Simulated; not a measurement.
**Na2Cl (R-3m): charge-density difference against the sublattices in Python**

Aim: a charge-density difference against the sublattices, for Na2Cl (R-3m), run from a script.

All numbers are computed with an electronic-structure code through its Python package. Level of theory: DFT LDA, plane waves, PAW.

### 1 Starting point

Symmetry: R-3m, No. 166, trigonal system. The conventional cell has a = 3.935 Å, b = 3.935 Å, c = 20.187 Å, α = 90.00°, β = 90.00°, γ = 120.00°. Around Na (site symmetry 3m) lie 3 Cl at 2.84 Å. Cl (site symmetry -3m) has 6 Na at 2.84 Å as nearest neighbours.

The script holds or builds the structure itself.

### 2 The script

File na2cl.py:

```python
'''Density difference of Na2Cl against its sublattices.'''

import dft as az
import numpy as np

VECTORS = np.array([
    [1.967387, 1.135872, 6.729078],
    [-1.967387, 1.135872, 6.729078],
    [0.0, -2.271743, 6.729078],
])
SITES = [
    ('Na', (0.751074, 0.751074, 0.751074)),
    ('Na', (0.248926, 0.248926, 0.248926)),
    ('Cl', (0.0, 0.0, 0.0)),
]


def on_lattice(cell):
    crystal = az.Crystal(lattice=az.Lattice.of(cell))
    for symbol, position in SITES:
        crystal = crystal.atom(symbol, position)
    return crystal


def main() -> None:
    # one cutoff and one grid for all runs, so that the fields can be subtracted
    def solve(crystal):
        return (
            crystal.calculation()
            .functional('LDA')
            .occupations(az.OccupationsMethod.FERMI_DIRAC, width=0.1)
            .basis(460, grid_basis='typed')
            .kpoints(9, 9, 9)
            .density()
            .run(threads=1)
        )


    whole = solve(on_lattice(VECTORS))
    difference = whole.density().channels[0].density_e_per_ang3.copy()
    binding = whole.report['free_energy_ev']
    for element in ['Na', 'Cl']:
        part = az.Crystal(lattice=az.Lattice.of(VECTORS))
        for symbol, position in SITES:
            if symbol == element:
                part = part.atom(symbol, position)
        alone = solve(part)
        difference -= alone.density().channels[0].density_e_per_ang3
        binding -= alone.report['free_energy_ev']
        print(f'{element} sublattice: {alone.report["n_electrons"]:g} electrons, {alone.report["n_iterations"]} iterations')

    voxel = abs(np.linalg.det(VECTORS)) / difference.size
    print(f'energy of the crystal less its unpolarised sublattices: {binding / len(SITES):.4f} eV/atom')
    print(f'net charge of the difference {difference.sum() * voxel:.5f} e, charge rearranged {0.5 * np.abs(difference).sum() * voxel:.3f} e')
    print(f'extremes {difference.min():.4f} and {difference.max():.4f} e/A^3')
    for (symbol, position) in SITES:
        index = tuple(int(round(p * n)) % n for p, n in zip(position, difference.shape))
        print(f'  change of the pseudo-density at the grid point nearest {symbol}: {difference[index]:+.4f} e/A^3')


if __name__ == '__main__':
    main()
```

### 3 What the engine is handed

The package turns the script's settings into the engine's input (first run):

```yaml
crystal:
  lattice:
    - [1.967387, 1.135872, 6.729078]
    - [-1.967387, 1.135872, 6.729078]
    - [0.0, -2.271743, 6.729078]
  atoms:
    - { symbol: Na, position: [0.751074, 0.751074, 0.751074] }
    - { symbol: Na, position: [0.248926, 0.248926, 0.248926] }
    - { symbol: Cl, position: [0.0, 0.0, 0.0] }
basis:
  ecutwfc: 460.0
  fft_grid_basis: typed
kpoints:
  mp_grid:
    grid: [9, 9, 9]
hamiltonian:
  xc: lda
scf:
  occupations:
    method: fermi_dirac
    width: 0.1
output:
  write_density: true
```

### 4 Running it

On the command line:

```console
$ python na2cl.py
```

Standard output:

```text
Na sublattice: 18 electrons, 6 iterations
Cl sublattice: 7 electrons, 9 iterations
energy of the crystal less its unpolarised sublattices: -1.7199 eV/atom
net charge of the difference -0.00000 e, charge rearranged 0.346 e
extremes -0.0826 and 0.0594 e/A^3
  change of the pseudo-density at the grid point nearest Na: +0.0080 e/A^3
  change of the pseudo-density at the grid point nearest Na: +0.0080 e/A^3
  change of the pseudo-density at the grid point nearest Cl: -0.0488 e/A^3
```

It took 10 s on 1 thread of Arm Neoverse V2, shared host; peak memory 0.48 GiB.

### 5 Inputs of later runs

The engine's inputs for the other runs:

Run 2, against run 1:

```diff
@@ -9 +8,0 @@
-    - { symbol: Cl, position: [0.0, 0.0, 0.0] }
```

Run 3, against run 1:

```diff
@@ -7,2 +6,0 @@
-    - { symbol: Na, position: [0.751074, 0.751074, 0.751074] }
-    - { symbol: Na, position: [0.248926, 0.248926, 0.248926] }
```

### 6 Run by run

One row for each of the 3 runs:

```csv
run,system,energy (eV/atom),volume (Å³/atom),SCF cycles,CPU time (s)
1,Na2Cl (3 atoms),-1326.8590,30.07,8,4.5
2,Na (2 atoms),-1466.5438,45.11,6,2.7
3,Cl (1 atom),-1042.3297,90.22,9,2.6
```

Energies are free energies F = E - TS of the smeared occupations. Totals carry meaning only in balanced differences at one level of theory.

### 7 Results

```
                    quantity            value
crystal less its sublattices  -1.7199 eV/atom
               runs compared                3
```

**Reading.** All 3 runs converged, in 6 to 9 cycles. A cell with an odd number of electrons is run without spin, so a magnetic state may lie lower. For a metal this k-point mesh is coarse: on a finer one energies can move by several to tens of meV an atom and pressures by half a GPa or more, differences at one mesh by less. Grid values close to the nuclei reflect the PAW or pseudopotential construction, not the all-electron fields. The structure comes from a database of computed cells and needn't be a stable or known phase. Charge moved counts every rearrangement, bonding and polarisation too, and is no transfer between atoms; the bare sublattices are artificial references.
